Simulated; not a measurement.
# Ti3Pd5: one candidate structure, part 2 of 4

Where does Ti3Pd5 go from the start given, structure reported for this formula (P4/mmm, No. 123)?

DFT PBE, scalar-relativistic, plane waves, PAW. Earlier steps stand in the parts before.

### Step 3. A loose first relaxation

The COD entry's cell or inner coordinates are ideal or old and differ from later refinements, so a difference from it is no clean test against experiment.

input.yaml, as its differences from that of step 2:

```diff
@@ -27 +27,6 @@
   eigenvalues: true
+relax:
+  adjacent_minimum: "off"
+  f_tol: 0.04
+  max_steps: 70
+  cell: { stress_tol: 0.4 }
```

Started as:

```console
> dft run input.yaml --threads 1 --pin off --max-ram 2560MiB --backend cpu --events-out ev --progress --plain --runs-dir out
```

Standard output:

```text
Warning: RAYON_NUM_THREADS=1 ignored (pool sized by the plan → 1); use --threads N
Engine: dft, x86_64-unknown-linux-gnu
Pseudopotentials: kind: paw
Pseudopotential: Ti, paw, valence charge 12, recommended cutoff 420 eV (normal), Ti.paw
Pseudopotential: Pd, paw, valence charge 18, recommended cutoff 420 eV (normal), Pd.paw
Functional definition: PBE
  parameter kappa = 0.804
  parameter beta = 0.06672455060314922
  exchange = pbe_x(kappa = kappa, mu = beta*pi^2/3)
  correlation = pbe_c(beta = beta)
Crystal: 8 atoms, lattice volume = 121.761 Å³
Basis set: ecut = 420 eV, 2383 PW (Γ), exchange–correlation on 48×48×160 points (8 copies of the dense FFT grid, shifted against one another)
Bands: 76, of which v1, the nominal top of the filled ones, is band 63 counted from 1 (62 counted from 0)
Symmetry: 16 space group operations
Space group: P4/mmm (ITA 123), of the structure as read, at distance tolerance 5.0e-5 Å
k-points: 20 of 72
Non-local potential: Ti, projectors of the file, l = 0: 3, l = 1: 2, l = 2: 3, l = 3: 1
Non-local potential: Pd, projectors of the file, l = 0: 2, l = 1: 2, l = 2: 2, l = 3: 1
PAW form: soft (Blöchl's): semilocal exchange-correlation on the pseudo side does not see the compensation charge
PAW one-centre angular grid: Ti, 590 points (default); XC on 64 Gauss nodes
PAW one-centre angular grid: Pd, 590 points (default); XC on 64 Gauss nodes
Initial density: superposition of atomic densities (neutral atoms: chi_scale 0, normalization atom), corrected by the library's trained network
Initial wavefunctions: pseudopotential atomic-orbital guess
Functional: x = pbe(κ = 0.804, μ = 0.2195149727645171), c = pbe(β = 0.06672455060314922)
SCF iter   1: F=—  HF=-42367.710000 eV  |F-HF|=—  |Δ(HF+E_count)|=         —  Δρ=7.11e-3  dr2=1.59e-1  ethr=1.77e-3  ⟨swp⟩=4.3  Hψ=4849  notcnv=0
preconditioner: auto → Kerker (q_TF=auto, 2.744 Å⁻¹)  [metal: Δε(μ)=0.027 eV  Ē_g=4.571 eV  σ=0.100 eV  W_gap=0.15  n_scr=40 (ndim 8)  ℏωp=26.5 eV  f_vac=0.000  D(μ)=7.06/eV (n_scr^D=74)]
SCF iter   2: F=—  HF=-42367.706155 eV  |F-HF|=—  |Δ(HF+E_count)|=   3.84e-3  Δρ=3.66e-3  dr2=4.64e-2  ethr=1.26e-4  ⟨swp⟩=1.0  Hψ=1760  notcnv=0
SCF iter   3: F=—  HF=-42367.704353 eV  |F-HF|=—  |Δ(HF+E_count)|=   1.80e-3  Δρ=5.93e-4  dr2=1.57e-3  ethr=3.68e-5  ⟨swp⟩=1.3  Hψ=1437  notcnv=0
SCF iter   4: F=—  HF=-42367.704263 eV  |F-HF|=—  |Δ(HF+E_count)|=   8.96e-5  Δρ=1.90e-4  dr2=7.56e-5  ethr=1.25e-6  ⟨swp⟩=2.0  Hψ=1692  notcnv=0
SCF iter   5: F=—  HF=-42367.704179 eV  |F-HF|=—  |Δ(HF+E_count)|=   8.39e-5  Δρ=5.14e-5  dr2=6.11e-6  ethr=6.00e-8  ⟨swp⟩=2.0  Hψ=2061  notcnv=0
SCF iter   6: F=—  HF=-42367.704179 eV  |F-HF|=—  |Δ(HF+E_count)|=   5.37e-7  Δρ=1.48e-5  dr2=2.73e-7  ethr=4.85e-9  ⟨swp⟩=2.0  Hψ=1823  notcnv=0
SCF iter   7: F=-42367.704179 eV  HF=-42367.704179 eV  |F-HF|=8.27e-9  |Δ(HF+E_count)|=   1.41e-8  Δρ=4.74e-6  dr2=2.04e-8  ethr=7.94e-11  ⟨swp⟩=7.0  Hψ=5016  notcnv=0
SCF 1 converged in 7 iterations: F = -42367.704179 eV  dr2 = 2.04e-8
relax step   1: F+E_penalty+E_count = -42367.70417869 eV  Δ(F+E_penalty+E_count) = +0.000e0 eV  max|allowed force component| = 1.828e0 eV/Å  Δτ_max = 0.0000 Å  P = +5.070 GPa  Ω = 121.761 Å³  (7 SCF iters, dr2 threshold 1.00e-7 eV, accepted)
Crystal: 8 atoms, lattice volume = 128.434 Å³
Basis set: ecut = 420 eV, 2503 PW (Γ), exchange–correlation on 48×48×160 points (8 copies of the dense FFT grid, shifted against one another)
Initial density: handed on by an earlier stage of this run
Initial wavefunctions: those handed on with the density
SCF iter   1: F=—  HF=-42368.796271 eV  |F-HF|=—  |Δ(HF+E_count)|=         —  Δρ=3.54e-2  dr2=1.10e1  ethr=3.10e-3  ⟨swp⟩=5.0  Hψ=5008  notcnv=0
preconditioner: auto → Kerker (q_TF=auto, 2.720 Å⁻¹)  [metal: Δε(μ)=0.010 eV  Ē_g=4.653 eV  σ=0.100 eV  W_gap=0.06  n_scr=48 (ndim 8)  ℏωp=25.8 eV  f_vac=0.000  D(μ)=5.33/eV (n_scr^D=48)]
SCF iter   2: F=—  HF=-42368.416523 eV  |F-HF|=—  |Δ(HF+E_count)|=   3.80e-1  Δρ=1.94e-2  dr2=4.56e0  ethr=3.10e-3  ⟨swp⟩=2.0  Hψ=1907  notcnv=0  defer=68
SCF iter   3: F=—  HF=-42368.143767 eV  |F-HF|=—  |Δ(HF+E_count)|=   2.73e-1  Δρ=4.79e-3  dr2=1.41e-1  ethr=3.10e-3  ⟨swp⟩=2.0  Hψ=1732  notcnv=0  defer=68
SCF iter   4: F=—  HF=-42368.130097 eV  |F-HF|=—  |Δ(HF+E_count)|=   1.37e-2  Δρ=2.18e-3  dr2=2.40e-2  ethr=1.12e-4  ⟨swp⟩=2.0  Hψ=2110  notcnv=0  defer=80
SCF iter   5: F=—  HF=-42368.127500 eV  |F-HF|=—  |Δ(HF+E_count)|=   2.60e-3  Δρ=6.91e-4  dr2=2.12e-3  ethr=1.90e-5  ⟨swp⟩=2.1  Hψ=1802  notcnv=0  defer=80
SCF iter   6: F=—  HF=-42368.127336 eV  |F-HF|=—  |Δ(HF+E_count)|=   1.64e-4  Δρ=1.93e-4  dr2=7.92e-5  ethr=1.69e-6  ⟨swp⟩=2.0  Hψ=1878  notcnv=0  defer=80
SCF iter   7: F=—  HF=-42368.127232 eV  |F-HF|=—  |Δ(HF+E_count)|=   1.04e-4  Δρ=5.96e-5  dr2=4.79e-6  ethr=6.28e-8  ⟨swp⟩=2.0  Hψ=2039  notcnv=0  defer=80
SCF iter   8: F=—  HF=-42368.127232 eV  |F-HF|=—  |Δ(HF+E_count)|=   3.51e-7  Δρ=2.06e-5  dr2=8.51e-7  ethr=6.35e-10  ⟨swp⟩=8.7  Hψ=5967  notcnv=0
SCF iter   9: F=-42368.127232 eV  HF=-42368.127232 eV  |F-HF|=9.75e-8  |Δ(HF+E_count)|=   8.79e-8  Δρ=6.88e-6  dr2=1.15e-7  ethr=6.35e-10  ⟨swp⟩=3.1  Hψ=4160  notcnv=0
SCF 2 converged in 9 iterations: F = -42368.127232 eV  dr2 = 1.15e-7
relax step   2: F+E_penalty+E_count = -42368.12723159 eV  Δ(F+E_penalty+E_count) = -4.231e-1 eV  max|allowed force component| = 5.756e-1 eV/Å  Δτ_max = 0.1904 Å  P = -2.829 GPa  Ω = 128.434 Å³  energy of the carried Pulay correction = -2.106e-3 eV  (9 SCF iters, dr2 threshold 8.00e-7 eV, accepted)
Crystal: 8 atoms, lattice volume = 126.436 Å³
Basis set: ecut = 420 eV, 2487 PW (Γ), exchange–correlation on 48×48×160 points (8 copies of the dense FFT grid, shifted against one another)
iter 1 solved again at ethr=3.26e-4 eV; its pass at ethr=3.10e-3 eV (dr2=4.11e-1 eV) is discarded
SCF iter   1: F=—  HF=-42368.244014 eV  |F-HF|=—  |Δ(HF+E_count)|=         —  Δρ=9.00e-3  dr2=3.99e-1  ethr=3.26e-4  ⟨swp⟩=1.0  Hψ=5876  notcnv=0
preconditioner: auto → Kerker (q_TF=auto, 2.727 Å⁻¹)  [metal: Δε(μ)=0.028 eV  Ē_g=4.393 eV  σ=0.100 eV  W_gap=0.15  n_scr=40 (ndim 8)  ℏωp=26.0 eV  f_vac=0.000  D(μ)=5.02/eV (n_scr^D=40)]
SCF iter   2: F=—  HF=-42368.223670 eV  |F-HF|=—  |Δ(HF+E_count)|=   2.03e-2  Δρ=4.74e-3  dr2=1.50e-1  ethr=3.16e-4  ⟨swp⟩=1.0  Hψ=1520  notcnv=0
SCF iter   3: F=—  HF=-42368.211884 eV  |F-HF|=—  |Δ(HF+E_count)|=   1.18e-2  Δρ=9.06e-4  dr2=9.40e-3  ethr=1.19e-4  ⟨swp⟩=1.4  Hψ=1532  notcnv=0
SCF iter   4: F=—  HF=-42368.211236 eV  |F-HF|=—  |Δ(HF+E_count)|=   6.47e-4  Δρ=4.25e-4  dr2=9.37e-4  ethr=7.46e-6  ⟨swp⟩=1.1  Hψ=1523  notcnv=0
SCF iter   5: F=—  HF=-42368.211126 eV  |F-HF|=—  |Δ(HF+E_count)|=   1.10e-4  Δρ=1.59e-4  dr2=7.83e-5  ethr=7.44e-7  ⟨swp⟩=2.4  Hψ=1938  notcnv=0
SCF iter   6: F=—  HF=-42368.210998 eV  |F-HF|=—  |Δ(HF+E_count)|=   1.28e-4  Δρ=4.35e-5  dr2=6.40e-6  ethr=6.21e-8  ⟨swp⟩=2.1  Hψ=2081  notcnv=0
SCF iter   7: F=-42368.210997 eV  HF=-42368.210997 eV  |F-HF|=1.74e-7  |Δ(HF+E_count)|=   7.24e-7  Δρ=1.37e-5  dr2=3.11e-7  ethr=6.35e-10  ⟨swp⟩=5.6  Hψ=5609  notcnv=0
SCF 3 converged in 7 iterations: F = -42368.210997 eV  dr2 = 3.11e-7
relax step   3: F+E_penalty+E_count = -42368.21099713 eV  Δ(F+E_penalty+E_count) = -8.377e-2 eV  max|allowed force component| = 1.792e-1 eV/Å  Δτ_max = 0.0375 Å  P = -1.123 GPa  Ω = 126.436 Å³  energy of the carried Pulay correction = -1.487e-3 eV  (7 SCF iters, dr2 threshold 8.00e-7 eV, accepted)
Crystal: 8 atoms, lattice volume = 124.949 Å³
Basis set: ecut = 420 eV, 2471 PW (Γ), exchange–correlation on 48×48×160 points (8 copies of the dense FFT grid, shifted against one another)
iter 1 solved again at ethr=1.27e-4 eV; its pass at ethr=3.10e-3 eV (dr2=1.60e-1 eV) is discarded
SCF iter   1: F=—  HF=-42368.240630 eV  |F-HF|=—  |Δ(HF+E_count)|=         —  Δρ=9.01e-3  dr2=1.53e-1  ethr=1.27e-4  ⟨swp⟩=1.0  Hψ=5814  notcnv=0
preconditioner: auto → Kerker (q_TF=auto, 2.732 Å⁻¹)  [metal: Δε(μ)=0.031 eV  Ē_g=4.481 eV  σ=0.100 eV  W_gap=0.17  n_scr=42 (ndim 8)  ℏωp=26.2 eV  f_vac=0.000  D(μ)=4.53/eV (n_scr^D=36)]
SCF iter   2: F=—  HF=-42368.224004 eV  |F-HF|=—  |Δ(HF+E_count)|=   1.66e-2  Δρ=4.80e-3  dr2=4.43e-2  ethr=1.21e-4  ⟨swp⟩=1.0  Hψ=1520  notcnv=0
SCF iter   3: F=—  HF=-42368.216330 eV  |F-HF|=—  |Δ(HF+E_count)|=   7.67e-3  Δρ=8.81e-4  dr2=1.93e-3  ethr=3.51e-5  ⟨swp⟩=2.0  Hψ=2065  notcnv=0
SCF iter   4: F=—  HF=-42368.216101 eV  |F-HF|=—  |Δ(HF+E_count)|=   2.28e-4  Δρ=2.42e-4  dr2=1.31e-4  ethr=1.53e-6  ⟨swp⟩=2.0  Hψ=1969  notcnv=0
SCF iter   5: F=—  HF=-42368.215976 eV  |F-HF|=—  |Δ(HF+E_count)|=   1.25e-4  Δρ=8.26e-5  dr2=1.82e-5  ethr=1.04e-7  ⟨swp⟩=2.0  Hψ=2128  notcnv=0
SCF iter   6: F=—  HF=-42368.215973 eV  |F-HF|=—  |Δ(HF+E_count)|=   2.85e-6  Δρ=2.70e-5  dr2=2.13e-6  ethr=1.44e-8  ⟨swp⟩=2.0  Hψ=2202  notcnv=0
SCF iter   7: F=-42368.215973 eV  HF=-42368.215973 eV  |F-HF|=6.73e-8  |Δ(HF+E_count)|=   4.08e-7  Δρ=9.12e-6  dr2=1.23e-7  ethr=6.35e-10  ⟨swp⟩=5.3  Hψ=5364  notcnv=0
SCF 4 converged in 7 iterations: F = -42368.215973 eV  dr2 = 1.23e-7
relax step   4: F+E_penalty+E_count = -42368.21597290 eV  Δ(F+E_penalty+E_count) = -4.976e-3 eV  max|allowed force component| = 2.398e-1 eV/Å  Δτ_max = 0.0515 Å  P = +0.948 GPa  Ω = 124.949 Å³  energy of the carried Pulay correction = -1.020e-3 eV  (7 SCF iters, dr2 threshold 8.00e-7 eV, accepted)
Crystal: 8 atoms, lattice volume = 125.646 Å³
iter 1 solved again at ethr=2.43e-5 eV; its pass at ethr=3.10e-3 eV (dr2=3.06e-2 eV) is discarded
SCF iter   1: F=—  HF=-42368.228552 eV  |F-HF|=—  |Δ(HF+E_count)|=         —  Δρ=4.06e-3  dr2=3.16e-2  ethr=2.43e-5  ⟨swp⟩=1.8  Hψ=4697  notcnv=0
preconditioner: auto → Kerker (q_TF=auto, 2.730 Å⁻¹)  [metal: Δε(μ)=0.030 eV  Ē_g=4.525 eV  σ=0.100 eV  W_gap=0.17  n_scr=42 (ndim 8)  ℏωp=26.1 eV  f_vac=0.000  D(μ)=4.73/eV (n_scr^D=36)]
SCF iter   2: F=—  HF=-42368.224994 eV  |F-HF|=—  |Δ(HF+E_count)|=   3.56e-3  Δρ=2.20e-3  dr2=9.60e-3  ethr=2.43e-5  ⟨swp⟩=1.0  Hψ=1520  notcnv=0
SCF iter   3: F=—  HF=-42368.223335 eV  |F-HF|=—  |Δ(HF+E_count)|=   1.66e-3  Δρ=3.13e-4  dr2=1.98e-4  ethr=7.62e-6  ⟨swp⟩=2.0  Hψ=2133  notcnv=0
SCF iter   4: F=—  HF=-42368.223208 eV  |F-HF|=—  |Δ(HF+E_count)|=   1.27e-4  Δρ=8.88e-5  dr2=2.03e-5  ethr=1.57e-7  ⟨swp⟩=1.9  Hψ=1748  notcnv=0
SCF iter   5: F=—  HF=-42368.223205 eV  |F-HF|=—  |Δ(HF+E_count)|=   3.13e-6  Δρ=3.49e-5  dr2=3.52e-6  ethr=1.61e-8  ⟨swp⟩=2.0  Hψ=2112  notcnv=0
SCF iter   6: F=-42368.223204 eV  HF=-42368.223204 eV  |F-HF|=1.96e-7  |Δ(HF+E_count)|=   5.02e-7  Δρ=1.20e-5  dr2=2.59e-7  ethr=6.35e-10  ⟨swp⟩=5.2  Hψ=5422  notcnv=0
SCF 5 converged in 6 iterations: F = -42368.223204 eV  dr2 = 2.59e-7
relax step   5: F+E_penalty+E_count = -42368.22320403 eV  Δ(F+E_penalty+E_count) = -7.231e-3 eV  max|allowed force component| = 2.341e-2 eV/Å  Δτ_max = 0.0237 Å  P = -0.114 GPa  Ω = 125.646 Å³  energy of the carried Pulay correction = -1.240e-3 eV  (6 SCF iters, dr2 threshold 8.00e-7 eV, accepted)
Initial wavefunctions: pseudopotential atomic-orbital guess (no wavefunctions were taken with the density)
iter 1 solved again at ethr=3.41e-8 eV; its pass at ethr=3.10e-3 eV (dr2=4.29e-5 eV) is discarded
SCF iter   1: F=—  HF=-42368.224120 eV  |F-HF|=—  |Δ(HF+E_count)|=         —  Δρ=2.84e-4  dr2=3.05e-6  ethr=3.41e-8  ⟨swp⟩=3.0  Hψ=8339  notcnv=0
preconditioner: auto → Kerker (q_TF=auto, 2.730 Å⁻¹)  [metal: Δε(μ)=0.013 eV  Ē_g=4.497 eV  σ=0.100 eV  W_gap=0.07  n_scr=42 (ndim 8)  ℏωp=26.1 eV  f_vac=0.000  D(μ)=4.68/eV (n_scr^D=36)]
SCF iter   2: F=—  HF=-42368.224223 eV  |F-HF|=—  |Δ(HF+E_count)|=   1.04e-4  Δρ=1.45e-4  dr2=8.71e-7  ethr=2.42e-9  ⟨swp⟩=2.3  Hψ=2567  notcnv=0
SCF iter   3: F=—  HF=-42368.224298 eV  |F-HF|=—  |Δ(HF+E_count)|=   7.43e-5  Δρ=1.25e-5  dr2=4.28e-8  ethr=6.91e-10  ⟨swp⟩=1.9  Hψ=2112  notcnv=0
SCF iter   4: F=—  HF=-42368.224298 eV  |F-HF|=—  |Δ(HF+E_count)|=   4.93e-7  Δρ=1.78e-6  dr2=1.17e-8  ethr=3.40e-11  ⟨swp⟩=2.2  Hψ=2567  notcnv=0
iter 5 did not close the SCF: its close was put off for the readings that it lacked (scf_convergence_deferred on its scf_iter line)
SCF iter   5: F=-42368.224298 eV  HF=-42368.224298 eV  |F-HF|=1.67e-10  |Δ(HF+E_count)|=   1.99e-9  Δρ=3.75e-7  dr2=2.39e-10  ethr=9.32e-12  ⟨swp⟩=2.0  Hψ=2103  notcnv=0
SCF iter   6: F=-42368.224298 eV  HF=-42368.224298 eV  |F-HF|=4.37e-11  |Δ(HF+E_count)|=  7.28e-12  Δρ=1.40e-7  dr2=4.00e-11  ethr=1.00e-12  ⟨swp⟩=2.0  Hψ=3696  notcnv=0
SCF 6 converged in 6 iterations: F = -42368.224298 eV  dr2 = 4.00e-11
relax step   6: F+E_penalty+E_count = -42368.22429823 eV  Δ(F+E_penalty+E_count) = -1.094e-3 eV  max|allowed force component| = 2.326e-2 eV/Å  Δτ_max = 0.0000 Å  P = -0.126 GPa  Ω = 125.646 Å³  stress off target by 1.30e-1 GPa  SCF on the basis re-selected at this cell (its energy is not comparable with the rows above)  (6 SCF iters)
basis re-selected at this cell: Δ(F+E_penalty+E_count) = -1.094e-3 eV, ΔP = -0.012 GPa vs the last step (what re-selecting the basis moved, of the pressure what is left beyond the Pulay correction that the steps carried, after the strain that the cell walked since its last selection, with what the two solves' SCF thresholds leave and, on support functions, any second-order correction that the steps lacked; it is no measure of the basis error at this ecutwfc). This SCF's stress stands 1.30e-1 GPa from its target on what of the cell is left free (relax.cell.stress_tol is 4.00e-1 GPa) and its largest allowed force component is 2.33e-2 eV/Å (relax.f_tol is 4.00e-2 eV/Å): within both
SCF converged after 6 iterations
Free energy (F): -42368.224298 eV
Harris-Foulkes:  -42368.224298 eV  (|F-HF|=4.37e-11)
Internal energy: -42368.200904 eV  (E = F + TS)
E sigma→0 (E₀):  -42368.212601 eV
Entropy (-TS):   -0.023394 eV (-2.924 meV/atom)
Fermi energy:    17.616326 eV
--- Per-component energies (eV) ---
  E_band       = -1288.173867
  E_kinetic    = 3385.087514
  E_local      = -12043.259901  (includes V_loc(G=0)·N_el)
  E_nonlocal   = 1098.329973
  E_hartree    = 4927.729733
  E_xc         = -1140.047184
  E_vxc        = -1429.590433  (∫ρ·V_xc dr)
  E_paw        = -21889.240216  (= ΣΔE_a)
  E_vpaw       = -2154.201390  (= ΣTr[D̂ρ^β])
  E_aug_tail   = 0.001322  (compensation charges beyond the density's cutoff)
  E_ewald      = -16706.802145
  E_smearing   = -0.023394  (= −TS)
  E_closure    = 0.000000  (closes the sum)
  Σ components = -42368.224298   (vs F -42368.224298, Δ=0.00e0)
--- Forces (eV/Å), atoms counted from 1 ---
  atom   1  Ti    -0.00000000    -0.00000000     0.02325797
  atom   2  Ti     0.00000000     0.00000000    -0.02325797
  atom   3  Ti     0.00000000     0.00000000     0.00000000
  atom   4  Pd    -0.00000000    -0.00000000     0.00640272
  atom   5  Pd     0.00000000     0.00000000    -0.00640272
  atom   6  Pd    -0.00000000     0.00000000     0.00000000
  atom   7  Pd    -0.00000000    -0.00000000     0.00671058
  atom   8  Pd     0.00000000     0.00000000    -0.00671058
  max |Σ_I F_I| component: 1.52e-27 eV/Å
--- Stress (GPa, compression-positive) ---
       -0.130238       0.000000       0.000000
        0.000000      -0.130238       0.000000
        0.000000       0.000000      -0.117852
  P = ⅓ Tr σ = -0.1261 GPa (-1.261 kbar)
--- Band table (eV; the first three rows and the last of 20) ---
  k-point 0: bands = ["-67.3879", "-67.2288", "-67.2286", "-66.9220", "-66.9130", "-39.9410", "-39.9350", "-39.7997", "-33.1583", "-33.0647", "-33.0647", "-32.9578", "-32.9578", "-32.9576", "-32.9576", "-32.9376", "-32.9161", "-32.7134", "-32.6190", "-32.6190", "-32.6106", "-32.6082", "-32.6082", "-16.1981", "-16.1311", "-16.1311", "-16.1263", "-16.1263", "-16.1211", "-16.0288", "-15.9738", "-15.9738", "10.4195", "11.6084", "11.8095", "12.4158", "12.4988", "12.7585", "13.1629", "13.2717", "13.2785", "13.9190", "14.1108", "14.1108", "14.1402", "14.1663", "14.2410", "14.2410", "14.2827", "14.3120", "14.5940", "14.8479", "14.9185", "14.9185", "15.1530", "15.1530", "15.4344", "15.5569", "15.5569", "15.7565", "16.5610", "16.7097", "17.8964", "17.9140", "18.1749", "18.1749", "18.1803", "18.4528", "18.5655", "18.5655", "19.3162", "19.3162", "19.4371", "19.5957", "19.7667", "20.1347"]
  k-point 1: bands = ["-67.3879", "-67.2288", "-67.2286", "-66.9220", "-66.9130", "-39.9410", "-39.9350", "-39.7997", "-33.1584", "-33.0647", "-33.0647", "-32.9580", "-32.9580", "-32.9574", "-32.9574", "-32.9352", "-32.9187", "-32.7131", "-32.6190", "-32.6190", "-32.6107", "-32.6082", "-32.6082", "-16.1981", "-16.1311", "-16.1311", "-16.1263", "-16.1263", "-16.1211", "-16.0288", "-15.9738", "-15.9738", "10.7253", "10.8024", "12.5409", "12.5455", "12.6564", "12.6682", "12.8292", "13.2740", "13.5290", "13.6253", "13.8892", "14.0276", "14.0276", "14.2024", "14.2225", "14.3341", "14.4910", "14.4910", "14.6271", "14.6271", "14.7161", "14.9240", "15.3148", "15.3148", "15.3448", "15.5179", "15.5179", "15.7984", "16.4822", "16.8388", "17.8286", "17.9638", "18.1100", "18.1100", "18.3437", "18.3496", "18.9188", "18.9188", "18.9937", "18.9937", "19.4032", "19.6871", "19.7081", "19.7445"]
  k-point 2: bands = ["-67.3876", "-67.2284", "-67.2282", "-66.9218", "-66.9128", "-39.9393", "-39.9330", "-39.7978", "-33.1584", "-33.0712", "-33.0641", "-32.9657", "-32.9649", "-32.9558", "-32.9555", "-32.9381", "-32.9171", "-32.7123", "-32.6239", "-32.6197", "-32.6140", "-32.6090", "-32.6090", "-16.1935", "-16.1585", "-16.1521", "-16.1304", "-16.1250", "-16.1180", "-16.0252", "-15.9999", "-15.9725", "10.8725", "11.9322", "12.0876", "12.6263", "12.6834", "12.9149", "13.2333", "13.2369", "13.4203", "13.4630", "13.6450", "13.8349", "13.8903", "14.1372", "14.1504", "14.3675", "14.5517", "14.5754", "14.7290", "14.8698", "14.8789", "14.9161", "15.1023", "15.1492", "15.5478", "15.6106", "15.7670", "15.8089", "16.6885", "16.9592", "17.8641", "18.0681", "18.1426", "18.2977", "18.3180", "18.5136", "18.5879", "18.7345", "19.1038", "19.2335", "19.3095", "19.6407", "19.6801", "20.0694"]
  k-point 19: bands = ["-67.3853", "-67.2257", "-67.2255", "-66.9198", "-66.9109", "-39.9235", "-39.9169", "-39.7821", "-33.1551", "-33.0898", "-33.0898", "-32.9883", "-32.9883", "-32.9875", "-32.9875", "-32.9273", "-32.9076", "-32.7185", "-32.6407", "-32.6407", "-32.6289", "-32.6289", "-32.6116", "-16.2226", "-16.2226", "-16.2181", "-16.2181", "-16.1778", "-16.1047", "-16.0651", "-16.0651", "-16.0109", "12.6179", "12.6873", "12.7011", "12.8060", "13.1164", "13.1164", "13.5182", "13.6241", "13.6241", "13.7316", "13.7316", "13.9648", "14.3376", "14.6232", "14.6232", "14.7815", "14.7815", "14.9100", "15.6104", "15.6909", "15.7282", "15.9119", "15.9973", "16.0698", "16.0834", "16.1989", "16.3680", "16.3680", "16.5075", "16.5505", "17.0844", "17.0844", "17.1801", "17.1801", "18.5207", "19.0453", "19.1989", "19.6173", "19.6507", "19.8125", "20.1372", "20.1372", "20.3548", "20.3548"]
--- Relaxed structure (5 steps of the walk, 5 accepted, 1 SCFs on fresh bases) ---
  F+E_penalty+E_count = -42368.22429823 eV   max|allowed force component| = 2.326e-2 eV/Å   (the final SCF, on the basis selected at the relaxed cell)
  cell:  # Å, volume = 125.6464 Å³
    - [3.297854793711064, -1.3248659819933438e-34, -4.358451408885469e-34]
    - [-1.3248659819933438e-34, 3.297854793711064, -1.4263977675292822e-34]
    - [3.33273022269242e-34, -4.999167903605538e-34, 11.552797392355469]
  atoms:
    - { symbol: Ti, position: [0.49999999999999994, 0.49999999999999994, 0.13760256663189926] }
    - { symbol: Ti, position: [0.49999999999999994, 0.49999999999999994, 0.8623974333681007] }
    - { symbol: Ti, position: [-1.4264614761081805e-32, -2.4716002580819947e-34, 0.5] }
    - { symbol: Pd, position: [-7.66046948786214e-33, -3.6520660529868282e-34, 0.24154417353019747] }
    - { symbol: Pd, position: [-7.306329922241981e-33, -3.6520660529868282e-34, 0.7584558264698026] }
    - { symbol: Pd, position: [3.257497684627881e-32, 5.201427408799422e-34, 3.7922426459793825e-20] }
    - { symbol: Pd, position: [0.49999999999999994, 0.49999999999999994, 0.38064056633791854] }
    - { symbol: Pd, position: [0.49999999999999994, 0.49999999999999994, 0.6193594336620815] }
```

Wall time 58 s (1 thread of Intel Xeon Platinum 8375C at 2.90GHz (Ice Lake), shared host); peak memory 0.53 GiB.

The steps of the relaxation:

```
step  E - E(step 1) (eV/cell)  largest force component (eV/Å)  pressure (GPa)  volume (Å³)
   1                   0.0000                          1.8281            5.07       121.76
   2                  -0.4231                          0.5756           -2.83       128.43
   3                  -0.5068                          0.1792           -1.12       126.44
   4                  -0.5118                          0.2398            0.95       124.95
   5                  -0.5190                          0.0234           -0.11       125.65
   6                  -0.5201                          0.0233           -0.13       125.65
```

Step 1 is the start. Step 6 repeats the geometry before it on a plane-wave basis chosen anew for that cell, so its energy need not be comparable with the rows above.

|  | before | after | change |
| --- | --- | --- | --- |
| a (Å) | 3.263 | 3.298 | +1.1 % |
| b (Å) | 3.263 | 3.298 | +1.1 % |
| c (Å) | 11.436 | 11.553 | +1.0 % |
| volume (Å³/atom) | 15.22 | 15.71 | +3.2 % |
| shortest distance (Å) | 2.714 | 2.623 | -3.4 % |
| space group (0.01 Å) | P4/mmm | P4/mmm | same |

Forces and stress were held to the start's 16 operations: a distortion of lower symmetry was not tested.

[end of part 2 of 4]
